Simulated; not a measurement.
# CH8NPSSi: single points with varied inputs

Aim: run CH8NPSSi under a spread of inputs, and see what each costs and gives.

Method: the settings change from run to run; program: unnamed code, Gaussian basis.

## 1. The geometry

An earlier PBE0-D4 in a triple-zeta def2 set relaxation fixed the geometry.

SMILES `CN[SiH](P)S`, 13 atoms, charge 0, spin multiplicity 1.

Atoms are counted from 1 here; the program's logs count them from 0.

Bond lengths: C1–N2 1.449 Å, C1–H6 1.097 Å, C1–H7 1.093 Å, C1–H8 1.093 Å, N2–Si3 1.710 Å, N2–H9 1.009 Å, Si3–P4 2.248 Å, Si3–S5 2.155 Å, Si3–H10 1.483 Å, P4–H11 1.418 Å, P4–H12 1.420 Å, S5–H13 1.344 Å. Angles: N2–C1–H6 113.2°, N2–C1–H7 109.6°, N2–C1–H8 110.8°, H6–C1–H7 107.5°, H6–C1–H8 108.3°, H7–C1–H8 107.1°, C1–N2–Si3 124.2°, C1–N2–H9 113.2°, Si3–N2–H9 116.2°, N2–Si3–P4 107.2°, N2–Si3–S5 117.7°, N2–Si3–H10 106.4°, P4–Si3–S5 105.9°, P4–Si3–H10 116.9°, S5–Si3–H10 103.2°, Si3–P4–H11 93.3°, Si3–P4–H12 94.5°, H11–P4–H12 94.6° and more.

Geometry (Å):

```xyz
13
charge 0, multiplicity 1
C    -1.2715    1.0111    0.9448
N    -0.9675    0.5935   -0.4087
Si    0.4841   -0.1818   -0.8721
P     0.7081   -2.0058    0.4224
S     2.3214    0.9234   -0.6589
H    -0.8788    2.0059    1.1885
H    -0.8365    0.3025    1.6539
H    -2.3511    1.0169    1.1170
H    -1.4108    1.1667   -1.1107
H     0.3906   -0.4054   -2.3355
H     1.7715   -2.5293   -0.3560
H    -0.3003   -2.7456   -0.2501
H     2.3613    0.8133    0.6802
```

## 2. B97/STO-3G

This run has charge -1, multiplicity 2, a point charge of -1.00 e beside it, high accuracy, the search for lower states set to full.

Contents of in.yaml:

```yaml
crystal:
  periodic: [false, false, false]
  atoms:
    - {symbol: C, position_ang: [-1.271497, 1.011079, 0.944826]}
    - {symbol: N, position_ang: [-0.967532, 0.593483, -0.408681]}
    - {symbol: Si, position_ang: [0.484070, -0.181815, -0.872150]}
    - {symbol: P, position_ang: [0.708080, -2.005810, 0.422392]}
    - {symbol: S, position_ang: [2.321390, 0.923420, -0.658869]}
    - {symbol: H, position_ang: [-0.878806, 2.005880, 1.188463]}
    - {symbol: H, position_ang: [-0.836515, 0.302490, 1.653932]}
    - {symbol: H, position_ang: [-2.351137, 1.016867, 1.116961]}
    - {symbol: H, position_ang: [-1.410822, 1.166683, -1.110686]}
    - {symbol: H, position_ang: [0.390608, -0.405362, -2.335510]}
    - {symbol: H, position_ang: [1.771514, -2.529257, -0.355953]}
    - {symbol: H, position_ang: [-0.300306, -2.745613, -0.250098]}
    - {symbol: H, position_ang: [2.361254, 0.813256, 0.680173]}
basis:
  gaussian: {orbitals: STO-3G, point_charges: [{charge: -1.00, position_ang: [5.112, -0.021, 0.017]}]}
total_charge: -1
magnetization: {spin_polarized: true, initial_magnetization: 1}
hamiltonian: {xc: {name: B97}}
accuracy: high
scf: {lower_state_search: full}
```

Run with:

```console
$ dft run in.yaml --threads 4 --pin off --events-out ev --progress --plain --max-ram 10444MiB
```

The program printed:

```text
Functional definition: B97
  name "B97"
  cite "Becke, J. Chem. Phys. 107, 8554 (1997) doi:10.1063/1.475007"
  parameter cx = 0.1943
  parameter cx0 = 0.8094
  parameter cx1 = 0.5073
  parameter cx2 = 0.7481
  parameter css0 = 0.1737
  parameter css1 = 2.3487
  parameter css2 = -2.4868
  parameter cos0 = 0.9454
  parameter cos1 = 0.7471
  parameter cos2 = -4.5961
  exchange = spin_sum(e_x_unif_s*poly(b97_u_x, cx0, cx1, cx2)) + cx*exact_x
  correlation = spin_sum(e_c_pw_same_spin*poly(b97_u_same, css0, css1, css2))
      + integral(e_c_pw_opposite_spin*poly(b97_u_opposite, cos0, cos1, cos2))
961 factors; integrals over basis functions are off by at most 2.8e-9 eV
mean field evaluation 1: about -30293.7311 eV, gradient 1.5e1 eV
mean field evaluation 2: about -30293.7099 eV, gradient 1.5e1 eV
mean field evaluation 4: about -30295.6499 eV, gradient 8.0e-1 eV
mean field evaluation 8: about -30295.6638 eV, gradient 1.0e-1 eV
mean field evaluation 16: about -30295.6642 eV, gradient 1.7e-4 eV
mean field evaluation 32: about -30211.5109 eV, gradient 8.2e1 eV
mean field evaluation 64: about -30280.6793 eV, gradient 4.8e1 eV
mean field evaluation 96: about -30295.6631 eV, gradient 2.8e-1 eV
mean field evaluation 128: about -30295.6642 eV, gradient 1.7e-3 eV
mean field evaluation 160: about -30295.6642 eV, gradient 5.1e-5 eV
mean field -30295.66423034 eV, -1113.3451253262 hartree, gradient 4.6e-8 eV, S^2 0.751484; 7 other end points of the search recorded, 0 dependent functions left out
reference -30295.66423210 eV, -1113.3451253909 hartree; 34, 33 occupied and 11, 12 virtual orbitals, 961 factors
Total energy: -30295.66423210 eV, -1113.3451253909 hartree
```

Wall time 35 s (4 threads of Arm Neoverse V2, shared host); peak memory 0.87 GiB.

⟨S²⟩ 0.751.

## 3. SVWN5/def2-SVPD

This run has unrestricted orbitals, the search for lower states set to off.

in.yaml, as its differences from that of step 2:

```diff
@@ -17,7 +17,6 @@
 basis:
-  gaussian: {orbitals: STO-3G, point_charges: [{charge: -1.00, position_ang: [5.112, -0.021, 0.017]}]}
-total_charge: -1
-magnetization: {spin_polarized: true, initial_magnetization: 1}
-hamiltonian: {xc: {name: B97}}
-accuracy: high
-scf: {lower_state_search: full}
+  gaussian: {orbitals: def2-SVPD}
+magnetization: {spin_polarized: true, initial_magnetization: 0}
+hamiltonian: {xc: {name: SVWN5}}
+scf: {lower_state_search: off}
+output: {forces: true}
```

The command is unchanged.

The program printed, cut to the lines that bear on the results:

```text
Functional definition: SVWN5
  name "SVWN5"
  cite "Dirac, Proc. Camb. Phil. Soc. 26, 376 (1930) doi:10.1017/S0305004100016108"
  cite "Slater, Phys. Rev. 81, 385 (1951) doi:10.1103/PhysRev.81.385"
  cite "Vosko, Wilk & Nusair, Can. J. Phys. 58, 1200 (1980) doi:10.1139/p80-159"
[...]
1587 factors; their error is unknown
[...]
mean field -30524.40824064 eV, -1121.7513126566 hartree, gradient 6.4e-6 eV, S^2 0.000000; 0 other end points of the search recorded, 0 dependent functions left out
[...]
reference -30524.40829638 eV, -1121.7513147050 hartree; 33, 33 occupied and 146, 146 virtual orbitals, 1587 factors
Total energy: -30524.40829638 eV, -1121.7513147050 hartree
Atom 0 at    -1.271497     1.011079     0.944826 Å, force     0.148179    -0.238897    -0.769060 eV/Å
Atom 1 at    -0.967532     0.593483    -0.408681 Å, force    -0.092942    -0.012637     0.799084 eV/Å
[...]
Atom 5 at    -0.878806     2.005880     1.188463 Å, force     0.212964     0.501970     0.131472 eV/Å
Atom 6 at    -0.836515     0.302490     1.653932 Å, force     0.244815    -0.402338     0.376507 eV/Å
Atom 7 at    -2.351137     1.016867     1.116961 Å, force    -0.543357    -0.000251     0.104356 eV/Å
Atom 8 at    -1.410822     1.166683    -1.110686 Å, force    -0.300500     0.323699    -0.525241 eV/Å
Atom 9 at     0.390608    -0.405362    -2.335510 Å, force    -0.013532    -0.021539    -0.320644 eV/Å
Atom 10 at     1.771514    -2.529257    -0.355953 Å, force     0.298122    -0.153291    -0.253102 eV/Å
Atom 11 at    -0.300306    -2.745613    -0.250098 Å, force    -0.286286    -0.221082    -0.226874 eV/Å
Atom 12 at     2.361254     0.813256     0.680173 Å, force     0.020649    -0.057262     0.572720 eV/Å
Dipole moment:    -0.362165     0.068857     0.054886 e Å
Checks for a lower state left out: stability, starts, cluster_reference, orbital_swaps, neighbouring_geometries, increment
```

Wall time 1.5 s (4 threads of Arm Neoverse V2, shared host).

Largest force 0.819 eV/Å, dipole 1.79 D, ⟨S²⟩ 0.000.

## 4. r2SCAN50/aug-pcseg-2

Options: coordinates scaled by 0.96, D3(BJ) dispersion, the search for lower states set to light.

Contents of in.yaml:

```yaml
crystal:
  periodic: [false, false, false]
  atoms:
    - {symbol: C, position_ang: [-1.220637, 0.970635, 0.907033]}
    - {symbol: N, position_ang: [-0.928831, 0.569743, -0.392333]}
    - {symbol: Si, position_ang: [0.464707, -0.174543, -0.837264]}
    - {symbol: P, position_ang: [0.679757, -1.925578, 0.405496]}
    - {symbol: S, position_ang: [2.228535, 0.886483, -0.632514]}
    - {symbol: H, position_ang: [-0.843654, 1.925645, 1.140924]}
    - {symbol: H, position_ang: [-0.803054, 0.290390, 1.587775]}
    - {symbol: H, position_ang: [-2.257091, 0.976193, 1.072282]}
    - {symbol: H, position_ang: [-1.354389, 1.120016, -1.066259]}
    - {symbol: H, position_ang: [0.374983, -0.389147, -2.242089]}
    - {symbol: H, position_ang: [1.700653, -2.428087, -0.341715]}
    - {symbol: H, position_ang: [-0.288294, -2.635788, -0.240094]}
    - {symbol: H, position_ang: [2.266804, 0.780726, 0.652966]}
basis:
  gaussian: {orbitals: aug-pcseg-2}
hamiltonian: {xc: {name: r2SCAN50}, dispersion: d3bj}
scf: {lower_state_search: light}
output: {forces: true}
```

Launched as before.

The program printed, cut to the lines that bear on the results:

```text
Warning: the engine holds no damping parameters fitted to this dispersion correction and functional, so the run takes those fitted to r2scan50 beside the three-body term, which d3bj leaves out (hamiltonian.dispersion, under Limitations)
Functional definition: r2SCAN50
  name "r2SCAN50"
  cite "Bursch, Neugebauer, Ehlert & Grimme, J. Chem. Phys. 156, 134105 (2022) doi:10.1063/5.0086040"
  cite "Furness, Kaplan, Ning, Perdew & Sun, J. Phys. Chem. Lett. 11, 8208 (2020) doi:10.1021/acs.jpclett.0c02405"
  cite "Furness, Kaplan, Ning, Perdew & Sun, J. Phys. Chem. Lett. 11, 9248 (2020) doi:10.1021/acs.jpclett.0c03077"
  parent r2scan
[...]
2010 factors; their error is unknown
[...]
mean field -30657.92303009 eV, -1126.6578906691 hartree, gradient 1.1e-5 eV, S^2 0.000000; 0 other end points of the search recorded, 0 dependent functions left out
[...]
reference -30657.92304648 eV, -1126.6578912715 hartree; 33, 33 occupied and 393, 393 virtual orbitals, 2010 factors
[...]
Atom 2 at     0.464707    -0.174543    -0.837264 Å, force     0.421852    -0.477188    -0.416647 eV/Å
Atom 3 at     0.679757    -1.925578     0.405496 Å, force     0.101273    -0.106815     1.600158 eV/Å
Atom 4 at     2.228535     0.886483    -0.632514 Å, force     1.137899     0.835368    -1.137902 eV/Å
Atom 5 at    -0.843654     1.925645     1.140924 Å, force     0.449568     1.191969     0.353028 eV/Å
Atom 6 at    -0.803054     0.290390     1.587775 Å, force     0.486485    -0.806134     0.963001 eV/Å
Atom 7 at    -2.257091     0.976193     1.072282 Å, force    -1.299044     0.041895     0.325464 eV/Å
Atom 8 at    -1.354389     1.120016    -1.066259 Å, force    -0.759343     0.825957    -1.146818 eV/Å
Atom 9 at     0.374983    -0.389147    -2.242089 Å, force    -0.047101    -0.202833    -1.030359 eV/Å
Atom 10 at     1.700653    -2.428087    -0.341715 Å, force     0.884920    -0.443322    -0.519764 eV/Å
Atom 11 at    -0.288294    -2.635788    -0.240094 Å, force    -0.829641    -0.602229    -0.434897 eV/Å
Atom 12 at     2.266804     0.780726     0.652966 Å, force     0.104271    -0.069092     1.322845 eV/Å
Dipole moment:    -0.338198     0.101343     0.032895 e Å
```

It took 20 s on 4 threads of Arm Neoverse V2, shared host; peak memory 2.5 GiB.

Largest force 1.813 eV/Å, dipole 1.70 D.

## 5. RPA/cc-pVTZ-DK

Contents of in.yaml:

```yaml
crystal:
  periodic: [false, false, false]
  atoms:
    - {symbol: C, position_ang: [-1.271497, 1.011079, 0.944826]}
    - {symbol: N, position_ang: [-0.967532, 0.593483, -0.408681]}
    - {symbol: Si, position_ang: [0.484070, -0.181815, -0.872150]}
    - {symbol: P, position_ang: [0.708080, -2.005810, 0.422392]}
    - {symbol: S, position_ang: [2.321390, 0.923420, -0.658869]}
    - {symbol: H, position_ang: [-0.878806, 2.005880, 1.188463]}
    - {symbol: H, position_ang: [-0.836515, 0.302490, 1.653932]}
    - {symbol: H, position_ang: [-2.351137, 1.016867, 1.116961]}
    - {symbol: H, position_ang: [-1.410822, 1.166683, -1.110686]}
    - {symbol: H, position_ang: [0.390608, -0.405362, -2.335510]}
    - {symbol: H, position_ang: [1.771514, -2.529257, -0.355953]}
    - {symbol: H, position_ang: [-0.300306, -2.745613, -0.250098]}
    - {symbol: H, position_ang: [2.361254, 0.813256, 0.680173]}
basis:
  gaussian: {orbitals: cc-pVTZ-DK}
hamiltonian: {xc: {name: HF}}
correlation: {method: rpa}
```

The command is unchanged.

The program printed:

```text
Functional definition: HF
  name "HF"
  cite "Fock, Z. Phys. 61, 126 (1930) doi:10.1007/BF01340294"
  parent pbe
  exchange = exact_x
  correlation = 0
1547 factors; integrals over basis functions are off by at most 1.3e-3 eV
mean field evaluation 1: about -30659.5509 eV, gradient 3.4e1 eV
mean field evaluation 2: about -30659.8996 eV, gradient 3.5e1 eV
mean field evaluation 4: about -30663.2520 eV, gradient 4.5e0 eV
mean field evaluation 8: about -30663.3368 eV, gradient 3.2e-1 eV
mean field evaluation 16: about -30663.3375 eV, gradient 9.9e-7 eV
mean field -30663.33751062 eV, -1126.8568691585 hartree, gradient 9.9e-7 eV, S^2 0.000000; 0 other end points of the search recorded, 0 dependent functions left out
17 core orbitals not correlated: weight in the atoms' cores, before any rotation towards them, 1.000 or more for the frozen orbitals, at most 0.000 for the correlated occupied ones
reference -30663.33751062 eV, -1126.8568691585 hartree; 16, 16 occupied and 241, 241 virtual orbitals, 1547 factors
Total energy: -30691.76227321 eV, -1127.9014599169 hartree
Relativity: scalar
```

Wall time 4.2 s (4 threads of Arm Neoverse V2, shared host); peak memory 0.74 GiB.

## 6. SPW92/ANO-RCC-VTZP

in.yaml, as its differences from that of step 5:

```diff
@@ -17,4 +17,4 @@
 basis:
-  gaussian: {orbitals: cc-pVTZ-DK}
-hamiltonian: {xc: {name: HF}}
-correlation: {method: rpa}
+  gaussian: {orbitals: ANO-RCC-VTZP}
+hamiltonian: {xc: {name: SPW92}}
+output: {forces: true}
```

Same command.

The program printed, cut to the lines that bear on the results:

```text
Functional definition: SPW92
  name "SPW92"
  cite "Dirac, Proc. Camb. Phil. Soc. 26, 376 (1930) doi:10.1017/S0305004100016108"
  cite "Slater, Phys. Rev. 81, 385 (1951) doi:10.1103/PhysRev.81.385"
  cite "Perdew & Wang, Phys. Rev. B 45, 13244 (1992) doi:10.1103/PhysRevB.45.13244"
[...]
1930 factors; their error is unknown
[...]
mean field -30605.56259394 eV, -1124.7336801319 hartree, gradient 2.3e-5 eV, S^2 0.000000; 0 other end points of the search recorded, 0 dependent functions left out
[...]
reference -30605.56266190 eV, -1124.7336826294 hartree; 33, 33 occupied and 241, 241 virtual orbitals, 1930 factors
Total energy: -30605.56266190 eV, -1124.7336826294 hartree
Relativity: scalar
Atom 0 at    -1.271497     1.011079     0.944826 Å, force     0.118811    -0.134734    -0.496009 eV/Å
Atom 1 at    -0.967532     0.593483    -0.408681 Å, force     0.138716    -0.173806     0.489553 eV/Å
[...]
Atom 3 at     0.708080    -2.005810     0.422392 Å, force    -0.038345     0.370494     0.327455 eV/Å
Atom 4 at     2.321390     0.923420    -0.658869 Å, force    -0.018662     0.013750    -0.364486 eV/Å
Atom 5 at    -0.878806     2.005880     1.188463 Å, force     0.110350     0.254551     0.072188 eV/Å
Atom 6 at    -0.836515     0.302490     1.653932 Å, force     0.137127    -0.226249     0.197021 eV/Å
Atom 7 at    -2.351137     1.016867     1.116961 Å, force    -0.270391    -0.007205     0.056687 eV/Å
Atom 8 at    -1.410822     1.166683    -1.110686 Å, force    -0.203783     0.236476    -0.356752 eV/Å
Atom 9 at     0.390608    -0.405362    -2.335510 Å, force    -0.015794     0.012369    -0.175856 eV/Å
Atom 10 at     1.771514    -2.529257    -0.355953 Å, force     0.146561    -0.071804    -0.171698 eV/Å
Atom 11 at    -0.300306    -2.745613    -0.250098 Å, force    -0.141088    -0.118434    -0.156884 eV/Å
Atom 12 at     2.361254     0.813256     0.680173 Å, force    -0.010961    -0.054748     0.354845 eV/Å
Dipole moment:    -0.358965     0.080908     0.057576 e Å
```

It took 5.5 s on 4 threads of Arm Neoverse V2, shared host.

Largest force 0.538 eV/Å, dipole 1.79 D.

(Part 1 of 2 ends here.)
